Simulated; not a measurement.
# BN: interstitial Li, part 2 of 3

What does interstitial Li do to the electrons of BN (F-43m host)? The defect is relaxed in a supercell and its densities are compared with the perfect crystal's.

DFT PBE, scalar-relativistic, plane waves, PAW.

### 4 The neutral defect

input.yaml

```yaml
crystal:
  lattice:
    - [0.0, 5.439003, 5.439003]
    - [5.439003, 0.0, 5.439003]
    - [5.439003, 5.439003, 0.0]
  atoms:
    - { symbol: B, position: [-0.0059641706, 0.020440644, -0.0073150778], spin: 0.2 }
    - { symbol: B, position: [0.00076792, 0.0004506334, 0.3333284803] }
    - { symbol: B, position: [0.0006577062, 0.0005033184, 0.6647076407] }
    - { symbol: B, position: [0.0012949709, 0.3323010663, 0.0004329936] }
    - { symbol: B, position: [0.0009269697, 0.3317420746, 0.3333341675] }
    - { symbol: B, position: [0.0011910127, 0.3323798982, 0.6651701928] }
    - { symbol: B, position: [-0.0065843311, 0.6592613339, -0.0067835787], spin: 0.2 }
    - { symbol: B, position: [-0.0066214799, 0.6595810495, 0.3531860289], spin: 0.2 }
    - { symbol: B, position: [0.0011786395, 0.667509198, 0.6652660702] }
    - { symbol: B, position: [0.3340966319, 0.0005229024, 2.90436e-05] }
    - { symbol: B, position: [0.3336956307, -0.000111914, 0.3328026784] }
    - { symbol: B, position: [0.3341932572, 0.0002843562, 0.6647066162] }
    - { symbol: B, position: [0.3341038964, 0.3316627947, -3.3015e-05] }
    - { symbol: B, position: [0.3341156953, 0.3317411005, 0.3335057904] }
    - { symbol: B, position: [0.3343990042, 0.3331249921, 0.6658209265] }
    - { symbol: B, position: [0.3541817215, 0.6605049636, -0.0082378092], spin: 0.2 }
    - { symbol: B, position: [0.3342335485, 0.666951993, 0.3334381622] }
    - { symbol: B, position: [0.3342544743, 0.6670704018, 0.6646745348] }
    - { symbol: B, position: [0.6654041636, 0.0004532547, -7.69815e-05] }
    - { symbol: B, position: [0.6654747973, 0.0004630969, 0.3334092109] }
    - { symbol: B, position: [0.6669265997, 0.0006277568, 0.6658768655] }
    - { symbol: B, position: [0.6662103528, 0.3324880937, 0.0002846606] }
    - { symbol: B, position: [0.6666502489, 0.3329953432, 0.3334996667] }
    - { symbol: B, position: [0.6667820668, 0.3328907219, 0.6660881188] }
    - { symbol: B, position: [0.6661606284, 0.6674317299, 0.000406638] }
    - { symbol: B, position: [0.6654230288, 0.6671535944, 0.3332936103] }
    - { symbol: B, position: [0.6659394997, 0.6675238852, 0.6653018507] }
    - { symbol: "N", position: [0.2503203953, 0.2499744987, 0.2494956029] }
    - { symbol: "N", position: [0.2503695323, 0.2499371163, 0.5828309608] }
    - { symbol: "N", position: [0.2503819154, 0.2499606303, 0.9160683809] }
    - { symbol: "N", position: [0.2520273607, 0.5815268045, 0.251245362] }
    - { symbol: "N", position: [0.2503716071, 0.583192136, 0.5828423227] }
    - { symbol: "N", position: [0.2520869549, 0.5815193371, 0.9144048202] }
    - { symbol: "N", position: [0.2502907979, 0.9165373167, 0.2494934415] }
    - { symbol: "N", position: [0.250279498, 0.9165488056, 0.5829324808] }
    - { symbol: "N", position: [0.2521612281, 0.918387125, 0.9143271885] }
    - { symbol: "N", position: [0.5836483816, 0.2499621701, 0.2495127771] }
    - { symbol: "N", position: [0.5836899419, 0.2499261226, 0.582806748] }
    - { symbol: "N", position: [0.5836592706, 0.2499253823, 0.9161600832] }
    - { symbol: "N", position: [0.5836539099, 0.5831572408, 0.2495498247] }
    - { symbol: "N", position: [0.5836341438, 0.5831681922, 0.5828620453] }
    - { symbol: "N", position: [0.5888931856, 0.5816595048, 0.9142954114] }
    - { symbol: "N", position: [0.5837169087, 0.9165890405, 0.2494762267] }
    - { symbol: "N", position: [0.583681463, 0.9166512964, 0.58282566] }
    - { symbol: "N", position: [0.5836907111, 0.9166270896, 0.9161050529] }
    - { symbol: "N", position: [0.9169271258, 0.2499061396, 0.2495654723] }
    - { symbol: "N", position: [0.9169267983, 0.2498797377, 0.5828750008] }
    - { symbol: "N", position: [0.9153719847, 0.2551862347, 0.9143813352] }
    - { symbol: "N", position: [0.9152043458, 0.5814260272, 0.251256017] }
    - { symbol: "N", position: [0.9152057121, 0.5815365738, 0.5879581323] }
    - { symbol: "N", position: [0.9152596708, 0.5813995261, 0.9145198632] }
    - { symbol: "N", position: [0.915288207, 0.9183786062, 0.251174364] }
    - { symbol: "N", position: [0.9169488593, 0.9166338486, 0.582833796] }
    - { symbol: "N", position: [0.9152218107, 0.9183026882, 0.9145401294] }
    - { symbol: Li, position: [0.0836848664, 0.7499884573, 0.0826932076], spin: 0.2 }
magnetization:
  spin_polarized: true
basis:
  ecutwfc: 420
  fft_grid_basis: typed
kpoints:
  mp_grid: { grid: [2, 2, 2] }
hamiltonian:
  xc: pbe
  pseudopotentials: { kind: paw }
scf:
  occupations: { method: gaussian, width: 0.05 }
output:
  forces: true
  stress: false
  eigenvalues: true
  bader: true
  write_density: true
  volumetric_format: npy
  populations: true
```

Command:

```
> dft run input.yaml --threads 4 --pin off --max-ram 10240MiB --backend cpu --events-out ev --progress --plain --runs-dir out
```

The log of the run:

```text
Warning: RAYON_NUM_THREADS=4 ignored (pool sized by the plan → 4); use --threads N
[... 10 set-up lines as earlier in the session ...]
Crystal: 55 atoms, lattice volume = 321.801 Å³
Basis set: ecut = 420 eV, 6231 PW (Γ), exchange–correlation on 108×108×108 points (8 copies of the dense FFT grid, shifted against one another)
Bands: 165, of which v1, the nominal top of the filled ones, is band 110 counted from 1 (109 counted from 0)
[... 2 set-up lines as earlier in the session ...]
Magnetic group: BNS 1.1 (UNI 1), of the structure as read, at distance tolerance 6.9e-5 Å
k-points: 8
[... 7 set-up lines as earlier in the session ...]
Initial density: superposition of atomic densities (chi_scale 0.1, normalization cell, long waves kept (reshape's long-wave potential 0.10 eV rms))
Starting moments: Σ|m| = 1 μB on 5 of 55 sites
[... 2 set-up lines as earlier in the session ...]
SCF iter   1: F=—  HF=-14857.671076 eV  |F-HF|=—  |Δ(HF+E_count)|=         —  Δρ=7.19e-2 (↑7.06e-2 ↓7.19e-2)  dr2=5.62e1  dr2_m=1.02e-1  M=0.188 μB ∫|m|=0.293 μB  β_m=0.30  ethr=3.10e-3  ⟨swp⟩=6.1  Hψ=10729  notcnv=0  defer=476
preconditioner: auto → Resta (q_TF=auto, 2.559 Å⁻¹)  ε∞=3.9  [insulator: Δε(μ)=0.053 eV  Ē_g=18.045 eV  σ=0.050 eV  W_gap=0.54  n_scr=88 (ndim 8)  ℏωp=30.5 eV  f_vac=0.000  D(μ)=2.49/eV (n_scr^D=14)  ε∞_Penn≈3.9]
spin=Collinear: Resta preconditioning applied to the charge; magnetization (m = ρ↑ − ρ↓) channel mixes plain (no charge-response kernel on spin).
SCF iter   2: F=—  HF=-14845.408433 eV  |F-HF|=—  |Δ(HF+E_count)|=    1.23e1  Δρ=4.52e-2 (↑4.42e-2 ↓4.52e-2)  dr2=2.12e1  dr2_m=5.17e-2  M=0.161 μB ∫|m|=0.252 μB  β_m=0.30  ethr=3.10e-3  ⟨swp⟩=2.4  Hψ=4714  notcnv=0  defer=797
preconditioner: auto → Kerker (q_TF=auto, 2.559 Å⁻¹)  [metal: Δε(μ)=0.035 eV  Ē_g=17.824 eV  σ=0.050 eV  W_gap=0.38  n_scr=88 (ndim 8)  ℏωp=30.5 eV  f_vac=0.000  D(μ)=3.16/eV (n_scr^D=14)]
spin=Collinear: Kerker preconditioning applied to the charge; magnetization (m = ρ↑ − ρ↓) channel mixes plain (no charge-response kernel on spin).
[... 6 lines left out ...]
spin-set hold released at iteration 7 (site moments contracting): the magnetisation degrees of freedom join the quasi-Newton model from the next iteration; the mixer history was flushed
[... 5 lines left out ...]
SCF iter  13: F=—  HF=-14838.886462 eV  |F-HF|=—  |Δ(HF+E_count)|=   4.74e-8  Δρ=1.17e-6 (↑1.17e-6 ↓1.05e-6)  dr2=2.03e-8  dr2_m=2.18e-9  M=-0.000 μB ∫|m|=0.000 μB  β_m=0.99  ethr=4.57e-11  ⟨swp⟩=19.6  Hψ=17645  notcnv=0
SCF iter  14: F=—  HF=-14838.886462 eV  |F-HF|=—  |Δ(HF+E_count)|=   5.93e-9  Δρ=6.80e-7 (↑5.71e-7 ↓6.80e-7)  dr2=4.76e-9  dr2_m=6.13e-10  M=-0.000 μB ∫|m|=0.000 μB  β_m=0.99  ethr=9.25e-12  ⟨swp⟩=3.0  Hψ=5707  notcnv=0
SCF iter  15: F=-14838.886462 eV  HF=-14838.886462 eV  |F-HF|=2.22e-10  |Δ(HF+E_count)|=   1.90e-9  Δρ=2.59e-7 (↑2.59e-7 ↓1.84e-7)  dr2=4.50e-10  dr2_m=7.08e-11  M=-0.000 μB ∫|m|=0.000 μB  ethr=2.18e-12  ⟨swp⟩=2.9  Hψ=4647  notcnv=0
SCF 1 converged in 15 iterations: F = -14838.886462 eV  dr2 = 4.50e-10
WARN: the starting moments were not kept: the SCF closed with an absolute magnetisation of 7.4e-5 μB, where they sum to 1 μB in size (5 sites). That is at most 0.1 of that sum. Measured as dr2_m measures the in/out step, that magnetisation stands 9.8e-11 eV from none, at or under the dr2_threshold of 1.0e-7 eV: it is no larger than a step whose dr2_m would equal this threshold. The system may hold no moment; this SCF shows only that its start led to no more than that. To try another start: raise the starting moments (crystal.atoms[].spin, magnetization.per_species, magnetization.initial_magnetization, or on a non-collinear deck that types none of these the spinor_matrix: blocks that start its atoms; where the total moment is fixed, keep their sum and leave initial_magnetization as it is; typed ones take the place of any that the run laid by itself, positive ones on a crystal's lanthanoids without a Hubbard term where scf.initial_density.shell_occupations: [] is typed) or, if the notice of its spin-set hold's release reads "site moments contracting" or "site moments show no strong build", lengthen the hold (scf.mixing.spin_hold: { on: { confirm: 4 } }). Each may lead to a state that holds a moment. A second SCF, from the converged charge density, with the starting moments and any scf.initial_density.shell_occupations laid on it anew, would have followed, and was not run: the deck does not ask for one (magnetization.retry_lost_moments is false, the default). To let it run, set magnetization.retry_lost_moments: true and run the deck again, where that key's refused combinations let it; where memory then withholds it, that run's warning says so.
SCF converged after 15 iterations
Magnetization: -0.0000 μB (109.5000 up, 109.5000 down)
Absolute magnetization: 0.0001 μB (∫|ρ↑−ρ↓|, with the PAW one-centre terms)
Spin contamination: 0.0000 ħ² per cell (⟨S²⟩ above its minimum at these occupations)
Per-site moments (μB) at R_I (Å): [(-1.265474051524163e-6, 0.6081507346199647), (-4.925173628712752e-7, 0.6462675615589993), (-4.925454525549411e-7, 0.6460625671056368), (-5.055939531734805e-7, 0.6453132922551568), (-4.936203592622757e-7, 0.6461077141258555), (-4.962766830833183e-7, 0.6452410677846554), (-1.2818534532057587e-6, 0.6080696783626807), (-1.257332464054139e-6, 0.6082183615947605), (-4.998076156950013e-7, 0.6454087971971176), (-4.853004647977933e-7, 0.6462229185380365), (-8.533169484596807e-8, 0.6477234244346752), (-4.973296455400936e-7, 0.6461855955065723), (-4.891558077551261e-7, 0.6459253515344799), (-4.938868326835698e-7, 0.6459299641776242), (-7.052067912581482e-7, 0.6458314007260978), (-1.2876297362116562e-6, 0.6080647785409128), (-4.871010327853039e-7, 0.6461353615950414), (-4.967806780020104e-7, 0.6460714071851064), (-4.889054219544235e-7, 0.6460155373146391), (-4.870783722794301e-7, 0.6461670681367762), (-7.111319821311525e-7, 0.6458506979615776), (-4.999110297913848e-7, 0.6456752071515529), (-7.106354422540524e-7, 0.6458733574382614), (-7.04710746103845e-7, 0.6459536992402303), (-5.065745042628044e-7, 0.6454574008586832), (-4.826899314773554e-7, 0.6462178215194385), (-5.070269066379099e-7, 0.6452682883631047), (5.786543033427336e-7, 0.6461077141258555), (1.7936408057230537e-7, 0.6455505685015643), (2.8805160620477365e-7, 0.6453132922551568), (-1.963876294496257e-7, 0.647140766434112), (1.9298831135693346e-7, 0.64558670255906), (-1.6272672138234667e-7, 0.6470006589905175), (5.741416353865893e-7, 0.6462936003881531), (5.802552902552345e-7, 0.6461855955065723), (-1.2169067639461086e-7, 0.6467213763481926), (2.535350038627109e-7, 0.6456752071515529), (9.056411291135694e-7, 0.6458314007260978), (1.9859172867708558e-7, 0.6457015355777257), (2.667206761437578e-7, 0.6454574008586832), (2.0605462645822865e-7, 0.6453491485483593), (7.102236272086748e-7, 0.6080647785409128), (5.688912131849277e-7, 0.6462178215194385), (2.2752073532118365e-7, 0.6454184529837791), (1.7458362596728387e-7, 0.6455926652897447), (1.3976416936867052e-7, 0.6454310666499429), (2.6231797336841146e-7, 0.6452410677846554), (7.020172282536034e-7, 0.6081507346199647), (-1.3260137012684112e-7, 0.6468858993986719), (6.994460529226052e-7, 0.6082183615947605), (7.110940805425271e-7, 0.6080696783626807), (-1.6797161362185688e-7, 0.6469356615396153), (2.583037441265046e-7, 0.6454087971971176), (-1.9766493798373808e-7, 0.6472218768829238), (9.08019598900889e-8, 0.7006556785859906)]
Free energy (F): -14838.886462 eV
Harris-Foulkes:  -14838.886462 eV  (|F-HF|=2.22e-10)
Internal energy: -14838.880310 eV  (E = F + TS)
E sigma→0 (E₀):  -14838.883386 eV
Entropy (-TS):   -0.006152 eV (-0.112 meV/atom)
Fermi energy:    16.561071 eV
--- Per-component energies (eV) ---
  E_band       = 662.586131
  E_kinetic    = 5041.298397
  E_local      = -4801.924937  (includes V_loc(G=0)·N_el)
  E_nonlocal   = 1496.097429
  E_hartree    = 1350.735558
  E_xc         = -2537.165223
  E_vxc        = -3156.784620  (∫ρ·V_xc dr)
  E_paw        = -5594.441317  (= ΣΔE_a)
  E_vpaw       = -617.574396  (= ΣTr[D̂ρ^β])
  E_aug_tail   = 0.002787  (compensation charges beyond the density's cutoff)
  E_ewald      = -9793.483005
  E_smearing   = -0.006152  (= −TS)
  E_closure    = 0.000000  (closes the sum)
  Σ components = -14838.886462   (vs F -14838.886462, Δ=0.00e0)
--- Forces (eV/Å), atoms counted from 1 ---
  atom   1  B      0.01607781    -0.01034884     0.00285272
  atom   2  B     -0.00573353     0.00452518     0.02467315
  atom   3  B     -0.00909681     0.00090525     0.01413675
  atom   4  B     -0.00231924     0.01455757     0.00082101
  atom   5  B     -0.01951677     0.00163754     0.00509805
  atom   6  B     -0.00262221     0.01052021     0.01219285
  atom   7  B      0.00356887    -0.00332078    -0.01671906
  atom   8  B      0.02153514    -0.00204611    -0.02860218
  atom   9  B     -0.01094901     0.00244132    -0.00474783
  atom  10  B      0.00831703     0.01683164    -0.02362433
  atom  11  B      0.01321761     0.00077699    -0.00488015
  atom  12  B     -0.02072735    -0.02167160    -0.00209550
  atom  13  B      0.01992181     0.01267614     0.00171949
  atom  14  B     -0.01611132    -0.00206393     0.00308942
  atom  15  B     -0.01202593    -0.00118173     0.01798610
  atom  16  B      0.00230536     0.02708059    -0.00813413
  atom  17  B     -0.00510902    -0.00638648     0.01184363
  atom  18  B      0.00333761    -0.00842787     0.01279630
  atom  19  B      0.00366105     0.01432373     0.00193083
  atom  20  B     -0.01394067    -0.01142802    -0.01231146
  atom  21  B      0.01567139    -0.00735951     0.01541580
  atom  22  B     -0.00154553     0.00269642    -0.03234245
  atom  23  B      0.01905598     0.00944604    -0.01897644
  atom  24  B     -0.01691146    -0.01450271    -0.02345075
  atom  25  B      0.02387475    -0.00290555     0.00279985
  atom  26  B      0.00797512    -0.00269665     0.01701908
  atom  27  B     -0.00942403    -0.01605091     0.01961149
  atom  28  N      0.00161573    -0.00494415     0.00399184
  atom  29  N     -0.00143481     0.00796838     0.00137161
  atom  30  N     -0.00800929     0.00156499     0.00526364
  atom  31  N     -0.00579562    -0.01441004     0.00700421
  atom  32  N      0.00241313     0.00451979     0.00455684
  atom  33  N     -0.00281309    -0.00423830    -0.00038319
  atom  34  N     -0.00382739    -0.00149294    -0.00131017
  atom  35  N      0.00290887     0.00046181    -0.00594189
  atom  36  N      0.00511379    -0.00237833    -0.00020610
  atom  37  N      0.00638739     0.00394755     0.00024762
  atom  38  N      0.00192698     0.00300135    -0.00452201
  atom  39  N     -0.00999223    -0.00775623     0.00046106
  atom  40  N      0.00194613    -0.00024713    -0.00454403
  atom  41  N     -0.00664512     0.00353589    -0.00186331
  atom  42  N     -0.00151780    -0.00196218    -0.00075346
  atom  43  N     -0.00675606     0.00257944     0.00291384
  atom  44  N      0.00526251     0.00314368     0.00752207
  atom  45  N      0.00091021    -0.00673493     0.00803336
  atom  46  N      0.00434497     0.00078367    -0.00537061
  atom  47  N      0.00374053    -0.00555727    -0.00308789
  atom  48  N     -0.00677598     0.00261400    -0.00111057
  atom  49  N      0.00492089     0.00709117     0.01117157
  atom  50  N      0.00474041    -0.00577205    -0.00782208
  atom  51  N      0.00011202    -0.00069748     0.00547421
  atom  52  N     -0.00263652     0.00599904    -0.00421545
  atom  53  N      0.00478002    -0.00114695    -0.00167863
  atom  54  N     -0.01047445    -0.00488500     0.00460901
  atom  55  Li     0.00306818     0.00698431    -0.00791367
  max |Σ_I F_I| component: 5.57e-8 eV/Å
--- Band table (eV; the first three rows and the last of 16) ---
[... 4 lines left out ...]
--- Löwdin populations: 55 sites ---
  site symbol       q [e]    m [muB]
     0      B      2.7923    -0.0000
     1      B      2.6965    -0.0000
     2      B      2.6963    -0.0000
     3      B      2.6912    -0.0000
     4      B      2.6966    -0.0000
     5      B      2.6905    -0.0000
     6      B      2.7924    -0.0000
     7      B      2.7925    -0.0000
     8      B      2.6895    -0.0000
     9      B      2.6964    -0.0000
    10      B      2.6905    -0.0000
    11      B      2.6966    -0.0000
    12      B      2.6963    -0.0000
    13      B      2.6964    -0.0000
    14      B      2.6981    -0.0000
    15      B      2.7924    -0.0000
    16      B      2.6963    -0.0000
    17      B      2.6965    -0.0000
    18      B      2.6964    -0.0000
    19      B      2.6963    -0.0000
    20      B      2.6981    -0.0000
    21      B      2.6895    -0.0000
    22      B      2.6982    -0.0000
    23      B      2.6981    -0.0000
    24      B      2.6904    -0.0000
    25      B      2.6964    -0.0000
    26      B      2.6912    -0.0000
    27      N      5.2825     0.0000
    28      N      5.2858    -0.0000
    29      N      5.2857     0.0000
    30      N      5.3291    -0.0000
    31      N      5.2848     0.0000
    32      N      5.3269    -0.0000
    33      N      5.2826     0.0000
    34      N      5.2826     0.0000
    35      N      5.3239    -0.0000
    36      N      5.2846     0.0000
    37      N      5.2811     0.0000
    38      N      5.2848     0.0000
    39      N      5.2853     0.0000
    40      N      5.2863     0.0000
    41      N      5.2691     0.0000
    42      N      5.2825     0.0000
    43      N      5.2862     0.0000
    44      N      5.2858    -0.0000
    45      N      5.2867    -0.0000
    46      N      5.2852     0.0000
    47      N      5.2693     0.0000
    48      N      5.3240    -0.0000
    49      N      5.2694     0.0000
    50      N      5.2692     0.0000
    51      N      5.3268    -0.0000
    52      N      5.2845     0.0000
    53      N      5.3294    -0.0000
    54     Li      2.1093    -0.0000
  spilling = 0.003948 (of n_electrons = 219.000000)
--- Bader charges: 55 sites ---
  site symbol  charge [e]  shift [e]    m [muB]
     0      B      2.0835     0.0005     0.0000
     1      B      2.1565     0.0003     0.0000
     2      B      2.1568     0.0002     0.0000
     3      B      2.1583     0.0003     0.0000
     4      B      2.1558     0.0003     0.0000
     5      B      2.1585     0.0003     0.0000
     6      B      2.0833     0.0005     0.0000
     7      B      2.0835     0.0005     0.0000
     8      B      2.1588     0.0003     0.0000
     9      B      2.1558     0.0003     0.0000
    10      B      2.1550     0.0002     0.0000
    11      B      2.1558     0.0003     0.0000
    12      B      2.1564     0.0003     0.0000
    13      B      2.1570     0.0003     0.0000
    14      B      2.1524     0.0002     0.0000
    15      B      2.0832     0.0005     0.0000
    16      B      2.1569     0.0003     0.0000
    17      B      2.1565     0.0003     0.0000
    18      B      2.1570     0.0002     0.0000
    19      B      2.1564     0.0003     0.0000
    20      B      2.1523     0.0002     0.0000
    21      B      2.1589     0.0003     0.0000
    22      B      2.1524     0.0002     0.0000
    23      B      2.1524     0.0002     0.0000
    24      B      2.1585     0.0003     0.0000
    25      B      2.1558     0.0003     0.0000
    26      B      2.1582     0.0003     0.0000
    27      N     -2.1762     0.0003     0.0000
    28      N     -2.1742     0.0003     0.0000
    29      N     -2.1754     0.0003     0.0000
    30      N     -2.1402     0.0004     0.0000
    31      N     -2.1743     0.0003     0.0000
    32      N     -2.1446     0.0004     0.0000
    33      N     -2.1760     0.0002     0.0000
    34      N     -2.1761     0.0002     0.0000
    35      N     -2.1500     0.0004     0.0000
    36      N     -2.1744     0.0003     0.0000
    37      N     -2.1806     0.0003     0.0000
    38      N     -2.1741     0.0003     0.0000
    39      N     -2.1747     0.0003     0.0000
    40      N     -2.1745     0.0003     0.0000
    41      N     -2.2197     0.0004     0.0000
    42      N     -2.1761     0.0003     0.0000
    43      N     -2.1747     0.0003     0.0000
    44      N     -2.1742     0.0003     0.0000
    45      N     -2.1740     0.0003     0.0000
    46      N     -2.1751     0.0003     0.0000
    47      N     -2.2191     0.0004     0.0000
    48      N     -2.1488     0.0004     0.0000
    49      N     -2.2184     0.0004     0.0000
    50      N     -2.2193     0.0004     0.0000
    51      N     -2.1441     0.0004     0.0000
    52      N     -2.1750     0.0003     0.0000
    53      N     -2.1401     0.0004     0.0000
    54     Li      0.7979     0.0043     0.0000
  estimated error of the sums over rays = 7.7e-4 e
```

Run time: 2.1 min. Hardware: 4 threads of AMD EPYC 9R45 (Zen 5), shared host; peak memory 1.8 GiB.

Density of the defect cell less that of the perfect one in a lattice plane of the grid's cell (edges 7.69 and 7.69 Å, at 0.750 of the third edge), which holds Li.

Ten even steps from ' ' (-0.07 e/Å³) to '@' (7.75 e/Å³):
```
                                                
                                                
                                                
                                                
                                                
                                                
                                                
                                                
                                                
                                                
                                                
                                                
                                                
                                                
                                                
                                                
  ::..                                          
  ++@@--                                        
  ..##++                                        
                                                
```
Columns run along the first of these edges and rows up along the second, over one cell in 24 and 20 even steps from the bottom left corner. Atoms in the plane (fractional): Li at (0.08, 0.08).

[end of part 2 of 3]
